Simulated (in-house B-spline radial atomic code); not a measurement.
# Pa⁹⁺: binding energies from hole states

Aim: binding energies of the shells of Pa⁹⁺, from runs with electrons taken out, set against the orbital energies of the parent.

The numbers are computed with in-house B-spline radial atomic code version 1 (Dirac-Hartree-Fock, average of configuration, Fermi nucleus, basis-set limit), except any that are marked as measured or tabulated.

## Step 1: The system

* element: protactinium (Z = 91)
* charge: +9
* electrons: 82
* configuration: [Xe] 4f14 5d10 6s2 6p2
* Hamiltonian: Dirac-Coulomb
* nucleus: Fermi, rms radius 5.700 fm

The outer shells:

[Xe] 4f14 5d10 6s2 6p2
```
[Xe] core
4f [↑↓][↑↓][↑↓][↑↓][↑↓][↑↓][↑↓]
5d [↑↓][↑↓][↑↓][↑↓][↑↓]
6s [↑↓]
6p [↑ ][↑ ][  ]
```

The boxes draw the filling by Hund's rule, which heavy ions in jj coupling don't follow; these runs average over all states of the configuration.

Input settings:

```ini
Z = 91
electrons = 82.0
configuration = [Xe] 4f14 5d10 6s2 6p2
hamiltonian = dirac
method = hf
spin_polarised = False
nucleus = fermi
rms_radius = 5.699522479557397
mass_number = 231
atomic_mass = 231.0358825
speed_of_light = 137.035999084
```

This reference run was done before. Its total energy is -27256.338434 hartree, and its levels are (the highest eight at most):

```tsv
orbital	occupation	energy (eV)	<r> (bohr)
5s1/2	2	-445.85	0.6843
5p1/2	2	-380.25	0.7133
5p3/2	4	-328.33	0.7855
5d3/2	4	-228.09	0.8714
5d5/2	6	-220.12	0.8970
6s1/2	2	-158.79	1.400
6p1/2	0.666667	-138.46	1.501
6p3/2	1.33333	-126.27	1.632
```

## Step 2: The 3d5/2 hole

In configurations, a minus sign after the shell means j = l − 1/2 and a plus sign j = l + 1/2; the count of electrons follows.

Settings: those of step 1 with these lines changed.

```diff
@@ -1,4 +1,4 @@
 Z = 91
-electrons = 82.0
-configuration = [Xe] 4f14 5d10 6s2 6p2
+electrons = 81.0
+configuration = 1s2 2s2 2p6 3s2 3p6 3d-4 3d+5 4s2 4p6 4d10 4f14 5s2 5p6 5d10 6s2 6p2
 hamiltonian = dirac
```

Main fields of the result record, rounded:

```text
{
  "status": "converged",
  "scf [iteration, energy, orbital gradient]": [
    [1, -27100.0166874, 1.61],
    [2, -27120.5362953, 0.513],
    [3, -27124.427614, 0.16],
    [4, -27124.6870943, 0.0531],
    [5, -27124.7123812, 0.0145],
    [6, -27124.7154545, 0.00521],
    [7, -27124.7156018, 0.000338],
    [8, -27124.7156026, 2.18e-05],
    [9, -27124.7156026, 8.28e-07]
  ],
  "energy [hartree]": {"total": -27124.7156026, "kinetic": 33006.3619296, "nuclear": -69301.1290804, "coulomb": 9612.84559222, "exact_exchange": -442.794043998},
  "breit [hartree]": {"gaunt": 40.13579, "retardation": -4.225707, "frequency_dependence": -0.9495137},
  "qed [hartree]": {"self_energy": 32.33518, "uehling": -7.933733, "wichmann_kroll": 0.4170051},
  "recoil [hartree]": 0.03725197,
  "total_with_corrections [hartree]": -27064.8993331,
  "orbitals [hartree, bohr; first row names the columns]": [
    ["name", "occ", "eps", "<r>"],
    ["1s1/2", 2.0, -4177.4055, 0.013879],
    ["2s1/2", 2.0, -791.51049, 0.057455],
    ["2p1/2", 2.0, -762.41196, 0.04666],
    ["2p3/2", 4.0, -628.80009, 0.056683],
    ["3s1/2", 2.0, -207.80324, 0.14902],
    ["3p1/2", 2.0, -194.79774, 0.14016],
    ["3p3/2", 4.0, -163.35127, 0.15809],
    ["3d3/2", 4.0, -143.04814, 0.13642],
    ["3d5/2", 5.0, -136.64051, 0.14254],
    ["4s1/2", 2.0, -58.752854, 0.32311],
    ["4p1/2", 2.0, -52.790201, 0.32153],
    ["4p3/2", 4.0, -44.473448, 0.35579],
    ["4d3/2", 4.0, -34.939311, 0.35193],
    ["4d5/2", 6.0, -33.341178, 0.36196],
    ["4f5/2", 6.0, -20.759644, 0.35017],
    ["4f7/2", 8.0, -20.291822, 0.35603],
    ["5s1/2", 2.0, -17.63794, 0.67437],
    ["5p1/2", 2.0, -15.197994, 0.70097],
    ["5p3/2", 4.0, -13.202752, 0.77065],
    ["5d3/2", 4.0, -9.4475075, 0.84672],
    ["5d5/2", 6.0, -9.1263046, 0.87138],
    ["6s1/2", 2.0, -6.5797121, 1.3573],
    ["6p1/2", 0.66667, -5.7982526, 1.4473],
    ["6p3/2", 1.3333, -5.3049526, 1.57]
  ],
  "sum_r [bohr^k]": {"-1": 761.6826, "1": 34.39433, "2": 27.43034},
  "energy_minus_base [hartree]": 131.622831,
  "energy_minus_base_with_corrections [hartree]": 131.434059
}
```

It took 1.4 s on 1 thread, shared host.

energy_minus_base is the energy less that of the reference run.

## Step 3: The 4s hole

Settings: those of step 2 with these lines changed.

```diff
@@ -2,3 +2,3 @@
 electrons = 81.0
-configuration = 1s2 2s2 2p6 3s2 3p6 3d-4 3d+5 4s2 4p6 4d10 4f14 5s2 5p6 5d10 6s2 6p2
+configuration = 1s2 2s2 2p6 3s2 3p6 3d10 4s1 4p6 4d10 4f14 5s2 5p6 5d10 6s2 6p2
 hamiltonian = dirac
```

From the record:

```text
{
  "status": "converged",
  "scf [iteration, energy, orbital gradient]": [
    [1, -27176.6681627, 1.6],
    [2, -27196.8184354, 0.614],
    [3, -27199.8968743, 0.156],
    [4, -27200.1211703, 0.0531],
    [5, -27200.1464956, 0.0151],
    [6, -27200.1489171, 0.00571],
    [7, -27200.1491116, 0.00033],
    [8, -27200.1491123, 2.15e-05],
    [9, -27200.1491123, 7.41e-07]
  ],
  "energy [hartree]": {"total": -27200.1491123, "kinetic": 33046.1831788, "nuclear": -69480.733147, "coulomb": 9680.31702198, "exact_exchange": -445.916166046},
  "breit [hartree]": {"gaunt": 40.27016, "retardation": -4.249692, "frequency_dependence": -0.9533965},
  "qed [hartree]": {"self_energy": 32.20087, "uehling": -7.898891, "wichmann_kroll": 0.4152638},
  "recoil [hartree]": 0.03692164,
  "total_with_corrections [hartree]": -27140.3278699,
  "orbitals [hartree, bohr; first row names the columns]": [
    ["name", "occ", "eps", "<r>"],
    ["1s1/2", 2.0, -4174.8482, 0.013878],
    ["2s1/2", 2.0, -788.76265, 0.057477],
    ["2p1/2", 2.0, -759.62183, 0.046667],
    ["2p3/2", 4.0, -626.19211, 0.056716],
    ["3s1/2", 2.0, -206.20906, 0.14953],
    ["3p1/2", 2.0, -193.05571, 0.1406],
    ["3p3/2", 4.0, -162.06154, 0.15858],
    ["3d3/2", 4.0, -141.17186, 0.13706],
    ["3d5/2", 6.0, -134.89358, 0.1424],
    ["4s1/2", 1.0, -58.509571, 0.32568],
    ["4p1/2", 2.0, -52.214118, 0.32322],
    ["4p3/2", 4.0, -44.01839, 0.3578],
    ["4d3/2", 4.0, -34.584759, 0.35444],
    ["4d5/2", 6.0, -33.052183, 0.36494],
    ["4f5/2", 6.0, -20.486357, 0.35422],
    ["4f7/2", 8.0, -20.092158, 0.35935],
    ["5s1/2", 2.0, -17.563003, 0.67575],
    ["5p1/2", 2.0, -15.150232, 0.70309],
    ["5p3/2", 4.0, -13.161838, 0.77285],
    ["5d3/2", 4.0, -9.4127642, 0.84993],
    ["5d5/2", 6.0, -9.1001799, 0.87417],
    ["6s1/2", 2.0, -6.5633867, 1.3605],
    ["6p1/2", 0.66667, -5.7875028, 1.4502],
    ["6p3/2", 1.3333, -5.2948456, 1.5731]
  ],
  "sum_r [bohr^k]": {"-1": 763.6557, "1": 34.36998, "2": 27.53794},
  "energy_minus_base [hartree]": 56.1893215,
  "energy_minus_base_with_corrections [hartree]": 56.0055224
}
```

It took 1.4 s on 1 thread, shared host.

## Step 4: The 4p1/2 hole

Settings: those of step 3 with these lines changed.

```diff
@@ -2,3 +2,3 @@
 electrons = 81.0
-configuration = 1s2 2s2 2p6 3s2 3p6 3d10 4s1 4p6 4d10 4f14 5s2 5p6 5d10 6s2 6p2
+configuration = 1s2 2s2 2p6 3s2 3p6 3d10 4s2 4p-1 4p+4 4d10 4f14 5s2 5p6 5d10 6s2 6p2
 hamiltonian = dirac
```

From the record:

```text
{
  "status": "converged",
  "scf [iteration, energy, orbital gradient]": [
    [1, -27182.6522065, 1.64],
    [2, -27202.8021918, 0.642],
    [3, -27205.892681, 0.168],
    [4, -27206.1181667, 0.0525],
    [5, -27206.1434909, 0.0162],
    [6, -27206.1459457, 0.00505],
    [7, -27206.1461347, 0.00033],
    [8, -27206.1461354, 2.13e-05],
    [9, -27206.1461354, 7.28e-07]
  ],
  "energy [hartree]": {"total": -27206.1461355, "kinetic": 33054.8094292, "nuclear": -69493.8565667, "coulomb": 9679.20660155, "exact_exchange": -446.305599534},
  "breit [hartree]": {"gaunt": 40.19609, "retardation": -4.242154, "frequency_dependence": -0.9552694},
  "qed [hartree]": {"self_energy": 32.31124, "uehling": -7.92549, "wichmann_kroll": 0.4165171},
  "recoil [hartree]": 0.03713132,
  "total_with_corrections [hartree]": -27146.3080672,
  "orbitals [hartree, bohr; first row names the columns]": [
    ["name", "occ", "eps", "<r>"],
    ["1s1/2", 2.0, -4175.0293, 0.013878],
    ["2s1/2", 2.0, -788.87781, 0.057468],
    ["2p1/2", 2.0, -759.6232, 0.046671],
    ["2p3/2", 4.0, -626.26844, 0.056713],
    ["3s1/2", 2.0, -206.31216, 0.14939],
    ["3p1/2", 2.0, -192.98283, 0.14073],
    ["3p3/2", 4.0, -162.10062, 0.15858],
    ["3d3/2", 4.0, -141.16856, 0.13704],
    ["3d5/2", 6.0, -134.92037, 0.1424],
    ["4s1/2", 2.0, -58.204978, 0.32455],
    ["4p1/2", 1.0, -52.520986, 0.32421],
    ["4p3/2", 4.0, -44.176554, 0.35747],
    ["4d3/2", 4.0, -34.430734, 0.35476],
    ["4d5/2", 6.0, -33.106244, 0.36477],
    ["4f5/2", 6.0, -20.43661, 0.35433],
    ["4f7/2", 8.0, -20.113842, 0.35925],
    ["5s1/2", 2.0, -17.590447, 0.67611],
    ["5p1/2", 2.0, -15.118576, 0.70289],
    ["5p3/2", 4.0, -13.171511, 0.77258],
    ["5d3/2", 4.0, -9.4038552, 0.85035],
    ["5d5/2", 6.0, -9.103249, 0.87397],
    ["6s1/2", 2.0, -6.5691341, 1.3596],
    ["6p1/2", 0.66667, -5.781576, 1.4515],
    ["6p3/2", 1.3333, -5.2965986, 1.5726]
  ],
  "sum_r [bohr^k]": {"-1": 763.8004, "1": 34.36811, "2": 27.53107},
  "energy_minus_base [hartree]": 50.1922983,
  "energy_minus_base_with_corrections [hartree]": 50.0253251
}
```

It took 1.4 s on 1 thread, shared host.

## Step 5: The 4p3/2 hole

Settings: those of step 4 with these lines changed.

```diff
@@ -2,3 +2,3 @@
 electrons = 81.0
-configuration = 1s2 2s2 2p6 3s2 3p6 3d10 4s2 4p-1 4p+4 4d10 4f14 5s2 5p6 5d10 6s2 6p2
+configuration = 1s2 2s2 2p6 3s2 3p6 3d10 4s2 4p-2 4p+3 4d10 4f14 5s2 5p6 5d10 6s2 6p2
 hamiltonian = dirac
```

From the record:

```text
{
  "status": "converged",
  "scf [iteration, energy, orbital gradient]": [
    [1, -27190.9150291, 1.6],
    [2, -27210.987792, 0.601],
    [3, -27213.9716571, 0.168],
    [4, -27214.192164, 0.0529],
    [5, -27214.2174348, 0.0166],
    [6, -27214.2198028, 0.00525],
    [7, -27214.2199923, 0.000329],
    [8, -27214.219993, 2.23e-05],
    [9, -27214.219993, 7.34e-07]
  ],
  "energy [hartree]": {"total": -27214.219993, "kinetic": 33085.7039089, "nuclear": -69540.3493661, "coulomb": 9687.25636539, "exact_exchange": -446.830901255},
  "breit [hartree]": {"gaunt": 40.27423, "retardation": -4.242982, "frequency_dependence": -0.9402679},
  "qed [hartree]": {"self_energy": 32.31168, "uehling": -7.930497, "wichmann_kroll": 0.4168224},
  "recoil [hartree]": 0.03702684,
  "total_with_corrections [hartree]": -27154.2939812,
  "orbitals [hartree, bohr; first row names the columns]": [
    ["name", "occ", "eps", "<r>"],
    ["1s1/2", 2.0, -4174.6389, 0.013878],
    ["2s1/2", 2.0, -788.65264, 0.057471],
    ["2p1/2", 2.0, -759.4737, 0.046667],
    ["2p3/2", 4.0, -626.01177, 0.05672],
    ["3s1/2", 2.0, -206.1389, 0.14943],
    ["3p1/2", 2.0, -192.92698, 0.1406],
    ["3p3/2", 4.0, -161.88886, 0.15877],
    ["3d3/2", 4.0, -141.02727, 0.13708],
    ["3d5/2", 6.0, -134.73746, 0.14242],
    ["4s1/2", 2.0, -58.143242, 0.32454],
    ["4p1/2", 2.0, -52.309226, 0.32326],
    ["4p3/2", 3.0, -44.150895, 0.35913],
    ["4d3/2", 4.0, -34.554098, 0.35465],
    ["4d5/2", 6.0, -32.927139, 0.36527],
    ["4f5/2", 6.0, -20.425857, 0.35483],
    ["4f7/2", 8.0, -20.002121, 0.35999],
    ["5s1/2", 2.0, -17.578556, 0.67658],
    ["5p1/2", 2.0, -15.147179, 0.70339],
    ["5p3/2", 4.0, -13.148953, 0.77213],
    ["5d3/2", 4.0, -9.4089932, 0.85037],
    ["5d5/2", 6.0, -9.0927825, 0.87482],
    ["6s1/2", 2.0, -6.5669897, 1.36],
    ["6p1/2", 0.66667, -5.78655, 1.4504],
    ["6p3/2", 1.3333, -5.2915119, 1.574]
  ],
  "sum_r [bohr^k]": {"-1": 764.3114, "1": 34.35739, "2": 27.53858},
  "energy_minus_base [hartree]": 42.1184408,
  "energy_minus_base_with_corrections [hartree]": 42.0394111
}
```

Run time: 1.4 s. Hardware: 1 thread, shared host.

(Continued in part 2 of 2.)
